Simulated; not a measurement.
# LiGd2As2: from a guess to a relaxed structure, part 3 of 3

Where does this trial cell of LiGd2As2 go when cell and atoms are let free?

DFT PBE, scalar-relativistic, plane waves, PAW. The steps go on from the part before.

### 5 Changing settings: xc pbesol, eigensolver.kind davidson, ecutwfc left out

File input.yaml:

```yaml
crystal:
  lattice:
    - [4.1984242804, 0.0, 0.0]
    - [0.0, 4.1984242804, 0.0]
    - [0.0, 0.0, 7.7158324276]
  atoms:
    - { symbol: Li, position: [0.0, 0.0, 0.0] }
    - { symbol: Gd, position: [0.5, 0.5, 0.755810206], spin: 7.57 }
    - { symbol: Gd, position: [0.5, 0.5, 0.244189794], spin: 7.57 }
    - { symbol: As, position: [0.5, 0.0, 0.5] }
    - { symbol: As, position: [0.0, 0.5, 0.5] }
kpoints:
  mp_grid: { grid: [10, 10, 6] }
hamiltonian:
  xc: pbesol
scf:
  occupations: { method: gaussian, width: 0.1 }
  eigensolver: { kind: davidson }
output:
  forces: true
  eigenvalues: true
  stress: true
magnetization:
  spin_polarized: true
```

On the command line:

```console
$ dft run input.yaml --threads 1 --pin off --max-ram 2048MiB --backend cpu --events-out ev --progress --plain --runs-dir out
```

What it wrote:

```text
Warning: RAYON_NUM_THREADS=1 ignored (pool sized by the plan → 1); use --threads N
Engine: dft, x86_64-unknown-linux-gnu
Pseudopotentials: kind: paw
Pseudopotential: Li, paw, valence charge 3, recommended cutoff 420 eV (normal), Li.paw
Pseudopotential: Gd, paw, valence charge 18, recommended cutoff 420 eV (normal), Gd.paw
Pseudopotential: As, paw, valence charge 15, recommended cutoff 420 eV (normal), As.paw
Functional definition: PBEsol
  exchange = pbesol_x
  correlation = pbesol_c
Crystal: 5 atoms, lattice volume = 136.005 Å³
Basis set: ecut = 420 eV, 2637 PW (Γ), exchange–correlation on 60×60×108 points (8 copies of the dense FFT grid, shifted against one another)
Bands: 51, of which v1, the nominal top of the filled ones, is band 35 counted from 1 (34 counted from 0)
Symmetry: 16 space group operations
Space group: P4/mmm (ITA 123), of the structure as read, at distance tolerance 5.1e-5 Å
Magnetic group: BNS 123.339 (UNI 999), of the structure as read, at distance tolerance 5.1e-5 Å
k-points: 84 of 600
Non-local potential: Li, projectors of the file, l = 0: 3, l = 1: 2, l = 2: 1
Non-local potential: Gd, projectors of the file, l = 0: 3, l = 1: 2, l = 2: 2, l = 3: 3
Non-local potential: As, projectors of the file, l = 0: 2, l = 1: 2, l = 2: 3, l = 3: 1
PAW form: soft (Blöchl's): semilocal exchange-correlation on the pseudo side does not see the compensation charge
PAW frozen core: Gd, regenerated for the run's functional, and the local potential with it (the file was generated under x = pbe(κ = 0.804, μ = 0.2195149727645171), c = pbe(β = 0.06672455060314922))
PAW frozen core: As, regenerated for the run's functional, and the local potential with it (the file was generated under x = pbe(κ = 0.804, μ = 0.2195149727645171), c = pbe(β = 0.06672455060314922))
PAW one-centre angular grid: Li, 110 points (default); XC on 64 Gauss nodes
PAW one-centre angular grid: Gd, 590 points (default); XC on 64 Gauss nodes
PAW one-centre angular grid: As, 590 points (default); XC on 64 Gauss nodes
Initial density: superposition of atomic densities (chi_scale 0.1, normalization cell, long waves kept (reshape's long-wave potential 0.63 eV rms))
Starting moments: Σ|m| = 15.14 μB on 2 of 5 sites
Initial wavefunctions: pseudopotential atomic-orbital guess
Functional: x = pbesol(κ = 0.804, μ = 0.12345679012345678), c = pbesol(β = 0.046)
iter 1 solved again at ethr=3.50e-2 eV; its pass at ethr=1.00e-1 eV (dr2=2.42e1 eV) is discarded
SCF iter   1: F=—  HF=-28290.866446 eV  |F-HF|=—  |Δ(HF+E_count)|=         —  Δρ=3.28e-2 (↑3.28e-2 ↓2.64e-2)  dr2=2.43e1  dr2_m=7.99e-2  M=13.987 μB ∫|m|=14.176 μB  β_m=0.30  ethr=3.50e-2  ⟨swp⟩=2.1  Hψ=38699  notcnv=0
Mixer restart at iter 1: flushing history
preconditioner: auto → Kerker (q_TF=auto, 2.437 Å⁻¹)  [metal: Δε(μ)=0.011 eV  Ē_g=5.639 eV  σ=0.100 eV  W_gap=0.06  n_scr=36 (ndim 8)  ℏωp=17.7 eV  f_vac=0.000  D(μ)=9.47/eV (n_scr^D=108)]
spin=Collinear: Kerker preconditioning applied to the charge; magnetization (m = ρ↑ − ρ↓) channel mixes plain (no charge-response kernel on spin).
SCF iter   2: F=—  HF=-28288.934201 eV  |F-HF|=—  |Δ(HF+E_count)|=    1.93e0  Δρ=2.29e-2 (↑2.29e-2 ↓1.87e-2)  dr2=1.27e1  dr2_m=8.57e-2  M=13.977 μB ∫|m|=14.186 μB  β_m=0.57  ethr=3.50e-2  ⟨swp⟩=2.1  Hψ=17151  notcnv=0  defer=1
iter 3 solved again at ethr=1.50e-3 eV; its pass at ethr=1.84e-2 eV (dr2=1.03e0 eV) is discarded
SCF iter   3: F=—  HF=-28287.305961 eV  |F-HF|=—  |Δ(HF+E_count)|=    1.63e0  Δρ=7.99e-3 (↑5.78e-3 ↓7.99e-3)  dr2=1.04e0  dr2_m=1.94e-2  M=14.008 μB ∫|m|=14.219 μB  β_m=0.62  ethr=1.50e-3  ⟨swp⟩=3.7  Hψ=37707  notcnv=0  defer=9
SCF iter   4: F=—  HF=-28287.299498 eV  |F-HF|=—  |Δ(HF+E_count)|=   6.46e-3  Δρ=7.43e-3 (↑3.43e-3 ↓7.43e-3)  dr2=2.48e-1  dr2_m=1.18e-2  M=14.178 μB ∫|m|=14.315 μB  β_m=0.81  ethr=1.50e-3  ⟨swp⟩=3.5  Hψ=18286  notcnv=0  defer=22
SCF iter   5: F=—  HF=-28287.337181 eV  |F-HF|=—  |Δ(HF+E_count)|=   3.77e-2  Δρ=2.53e-3 (↑2.53e-3 ↓1.73e-3)  dr2=1.17e-2  dr2_m=2.11e-3  M=14.401 μB ∫|m|=14.530 μB  β_m=0.75  ethr=3.60e-4  ⟨swp⟩=4.2  Hψ=27098  notcnv=0  defer=10
SCF iter   6: F=—  HF=-28287.326936 eV  |F-HF|=—  |Δ(HF+E_count)|=   1.02e-2  Δρ=9.07e-4 (↑9.07e-4 ↓7.58e-4)  dr2=4.85e-3  dr2_m=2.24e-4  M=14.419 μB ∫|m|=14.555 μB  β_m=0.75  ethr=1.69e-5  ⟨swp⟩=4.0  Hψ=22390  notcnv=0
SCF iter   7: F=—  HF=-28287.328268 eV  |F-HF|=—  |Δ(HF+E_count)|=   1.33e-3  Δρ=5.15e-4 (↑4.28e-4 ↓5.15e-4)  dr2=1.15e-3  dr2_m=3.74e-5  M=14.415 μB ∫|m|=14.559 μB  β_m=0.88  ethr=7.04e-6  ⟨swp⟩=3.1  Hψ=17400  notcnv=0
SCF iter   8: F=—  HF=-28287.329166 eV  |F-HF|=—  |Δ(HF+E_count)|=   8.98e-4  Δρ=2.20e-4 (↑2.20e-4 ↓2.11e-4)  dr2=1.73e-4  dr2_m=4.04e-5  M=14.428 μB ∫|m|=14.573 μB  β_m=0.94  ethr=1.66e-6  ⟨swp⟩=4.0  Hψ=19732  notcnv=0
SCF iter   9: F=—  HF=-28287.329236 eV  |F-HF|=—  |Δ(HF+E_count)|=   7.03e-5  Δρ=8.71e-5 (↑8.71e-5 ↓7.50e-5)  dr2=6.27e-5  dr2_m=3.25e-6  M=14.436 μB ∫|m|=14.581 μB  β_m=0.97  ethr=2.50e-7  ⟨swp⟩=3.6  Hψ=15804  notcnv=0
SCF iter  10: F=—  HF=-28287.329314 eV  |F-HF|=—  |Δ(HF+E_count)|=   7.78e-5  Δρ=3.63e-5 (↑3.05e-5 ↓3.63e-5)  dr2=6.99e-6  dr2_m=6.75e-7  M=14.443 μB ∫|m|=14.589 μB  β_m=0.98  ethr=9.08e-8  ⟨swp⟩=4.3  Hψ=17152  notcnv=0
SCF iter  11: F=—  HF=-28287.329319 eV  |F-HF|=—  |Δ(HF+E_count)|=   5.04e-6  Δρ=1.40e-5 (↑1.20e-5 ↓1.40e-5)  dr2=1.22e-6  dr2_m=1.39e-7  M=14.446 μB ∫|m|=14.593 μB  β_m=0.99  ethr=1.01e-8  ⟨swp⟩=4.8  Hψ=18441  notcnv=0
SCF iter  12: F=—  HF=-28287.329320 eV  |F-HF|=—  |Δ(HF+E_count)|=   5.28e-7  Δρ=4.34e-6 (↑3.72e-6 ↓4.34e-6)  dr2=9.07e-8  dr2_m=1.16e-8  M=14.447 μB ∫|m|=14.594 μB  β_m=1.00  ethr=1.77e-9  ⟨swp⟩=4.3  Hψ=17022  notcnv=0
SCF iter  13: F=-28287.329320 eV  HF=-28287.329320 eV  |F-HF|=2.07e-8  |Δ(HF+E_count)|=   1.03e-7  Δρ=4.18e-6 (↑1.63e-6 ↓4.18e-6)  dr2=3.40e-8  dr2_m=6.03e-9  M=14.448 μB ∫|m|=14.595 μB  ethr=1.31e-10  ⟨swp⟩=4.9  Hψ=20620  notcnv=0
SCF 1 converged in 13 iterations: F = -28287.329320 eV  dr2 = 3.40e-8
  Residual-converged pass: ⟨swp⟩=3.0  Hψ=17234  notcnv=0  max |occ|·‖R‖ = 6.6e-6 eV (tolerance 6.7e-6 eV)  dr2=3.40e-8  dr2_m=6.03e-9  dr2_onsite=1.68e-8  max |Δocc| = 8.4e-9
the search or the solves at the SCF's close seem to have found levels that the self-consistency loop had missed (the run counts 12). By its estimate they hold under 1e-12 electrons; where the run keeps them, the occupations were computed again with them
SCF converged after 13 iterations
Magnetization: 14.4480 μB (41.7240 up, 27.2760 down)
Absolute magnetization: 14.5933 μB (∫|ρ↑−ρ↓|, with the PAW one-centre terms)
Spin contamination: 0.0617 ħ² per cell (⟨S²⟩ above its minimum at these occupations)
Per-site moments (μB) at R_I (Å): [(0.06638565223694382, 1.450412399978027), (6.952589365766996, 1.188582325454084), (6.952589365766996, 1.188582325454084), (-0.0336451669974715, 1.188582325454084), (-0.03364516699747012, 1.188582325454084)]
Free energy (F): -28287.329320 eV
Harris-Foulkes:  -28287.329320 eV  (|F-HF|=2.07e-8)
Internal energy: -28287.308042 eV  (E = F + TS)
E sigma→0 (E₀):  -28287.318681 eV
Entropy (-TS):   -0.021278 eV (-4.256 meV/atom)
Fermi energy:    9.127272 eV
--- Per-component energies (eV) ---
  E_band       = -742.944448
  E_kinetic    = 1030.270070
  E_local      = -10370.939098  (includes V_loc(G=0)·N_el)
  E_nonlocal   = -780.224370
  E_hartree    = 4907.857513
  E_xc         = -628.690909
  E_vxc        = -673.693305  (∫ρ·V_xc dr)
  E_paw        = -16301.958358  (= ΣΔE_a)
  E_vpaw       = 235.909987  (= ΣTr[D̂ρ^β])
  E_aug_tail   = 0.000032  (compensation charges beyond the density's cutoff)
  E_ewald      = -6146.878120
  E_core_change = 3.255199  (= ΣΔE_core)
  E_smearing   = -0.021278  (= −TS)
  E_closure    = 0.000000  (closes the sum)
  Σ components = -28287.329320   (vs F -28287.329320, Δ=0.00e0)
--- Forces (eV/Å), atoms counted from 1 ---
  atom   1  Li     0.00000000     0.00000000     0.00000000
  atom   2  Gd     0.00000000     0.00000000    -0.31517100
  atom   3  Gd     0.00000000     0.00000000     0.31517100
  atom   4  As    -0.00000000    -0.00000000     0.00000000
  atom   5  As     0.00000000     0.00000000     0.00000000
  max |Σ_I F_I| component: 2.71e-30 eV/Å
--- Stress (GPa, compression-positive) ---
       -2.192542       0.000000       0.000000
        0.000000      -2.192542       0.000000
        0.000000       0.000000      -2.300662
  P = ⅓ Tr σ = -2.2286 GPa (-22.286 kbar)
--- Band table (eV; the first three rows and the last of 168) ---
  k-point 0 ↑: bands = ["-36.6977", "-36.1068", "-36.0968", "-26.4952", "-26.4920", "-26.4693", "-26.4366", "-26.3918", "-26.3918", "-26.3445", "-26.3445", "-26.3252", "-26.3032", "-13.7471", "-13.5315", "-13.5315", "-13.4993", "-13.4993", "-13.4841", "-3.2672", "0.6200", "4.3508", "4.3508", "4.3754", "4.4558", "4.4568", "4.4710", "4.4710", "4.4782", "4.4782", "4.4861", "4.4993", "4.5190", "4.5190", "4.5801", "4.8530", "5.4531", "5.4531", "6.4287", "7.1714", "8.3730", "10.2040", "10.7319", "10.7319", "10.8240", "11.5400", "11.5400", "11.6471", "12.1461", "12.9351", "12.9351"]
  k-point 1 ↑: bands = ["-36.6977", "-36.1061", "-36.0974", "-26.4952", "-26.4920", "-26.4693", "-26.4366", "-26.3918", "-26.3918", "-26.3445", "-26.3445", "-26.3252", "-26.3032", "-13.7302", "-13.5295", "-13.5295", "-13.5022", "-13.5013", "-13.5013", "-3.2611", "0.6203", "4.3347", "4.3524", "4.3524", "4.4551", "4.4623", "4.4713", "4.4713", "4.4778", "4.4778", "4.4869", "4.4984", "4.5139", "4.5139", "4.5836", "4.7634", "5.4662", "5.4662", "6.6860", "7.1415", "8.3796", "10.3225", "10.6696", "10.6696", "10.6931", "11.4449", "11.4449", "11.6702", "12.1160", "12.7872", "13.1880"]
  k-point 2 ↑: bands = ["-36.6977", "-36.1044", "-36.0992", "-26.4952", "-26.4920", "-26.4693", "-26.4366", "-26.3917", "-26.3917", "-26.3445", "-26.3445", "-26.3252", "-26.3032", "-13.6839", "-13.5509", "-13.5244", "-13.5244", "-13.5065", "-13.5065", "-3.2489", "0.6209", "4.2402", "4.3557", "4.3557", "4.4520", "4.4720", "4.4720", "4.4733", "4.4769", "4.4769", "4.4892", "4.4961", "4.5039", "4.5039", "4.5904", "4.6526", "5.4925", "5.4925", "7.0847", "7.2578", "8.2804", "10.5340", "10.5349", "10.5349", "10.5886", "11.3391", "11.3391", "11.7288", "11.7920", "12.0435", "13.5513"]
  k-point 83 ↓: bands = ["-36.6944", "-33.0325", "-33.0295", "-26.4854", "-26.4854", "-26.4730", "-26.4730", "-26.4035", "-26.3910", "-26.3586", "-26.3462", "-26.3204", "-26.3204", "-11.4097", "-11.4097", "-11.3794", "-11.3794", "-11.3332", "-11.3021", "-1.2647", "-1.2647", "3.9373", "4.0318", "7.1429", "7.1429", "8.6566", "9.2239", "9.2239", "9.4606", "9.5472", "9.5496", "9.5603", "9.5603", "9.6025", "9.6070", "9.6092", "9.6092", "9.6392", "9.6466", "9.6466", "9.7722", "9.7722", "10.5695", "10.8060", "11.8593", "12.6903", "12.6903", "13.6647", "13.7918", "13.9596", "13.9913"]
```

Run time: 65 s. Hardware: 1 thread of Intel Xeon 6975P-C (Granite Rapids), shared host; peak memory 0.92 GiB.

| run | ending | energy change | pressure (GPa) | gap (eV) | abs. moment (μB) | force (eV/Å) | cycles | time |
| --- | --- | --- | --- | --- | --- | --- | --- | --- |
| step 4 | converged | - | 0.0 | 0.00 | 14.57 | 0.00 | - | 3.4 min |
| variant | converged | not comparable | -2.2 | 0.00 | 14.59 | 0.32 | 13 | 65 s |

After a change of functional the difference of the totals has no physical meaning; the pressure goes from 0.0 to -2.2 GPa and the largest force goes from 0.00 to 0.32 eV/Å. At this fixed cell a lower pressure means that this functional prefers a smaller volume than the reference.

### 6 Outcome

The summary covers parts 1 to 3. Changes of volume or cell count from the first structure of part 1.

| quantity | value |
| --- | --- |
| symmetry at the end (tolerance 0.05 Å) | space group P4/mmm (No. 123) |
| conventional cell | a = 4.198 Å, b = 4.198 Å, c = 7.716 Å, α = 90.00°, β = 90.00°, γ = 90.00° |
| volume | 27.20 Å³/atom |
| energy over the elements | -0.46 eV/atom |
| gap on the mesh | none (metal) |
| total moment | 14.42 μB/cell |

In words: The space group P4/mmm (No. 123) is kept, and the volume per atom grows by 23.2 % from the first guess. It lies below the elements, which doesn't yet make it stable: competing phases were not computed in this session. No finished test with a distortion of lower symmetry is shown, so the end may be a saddle point. The runs treat Gd without spin-orbit coupling. The open f shell has no Hubbard U here, which places its levels poorly. Other magnetic orders were not searched.
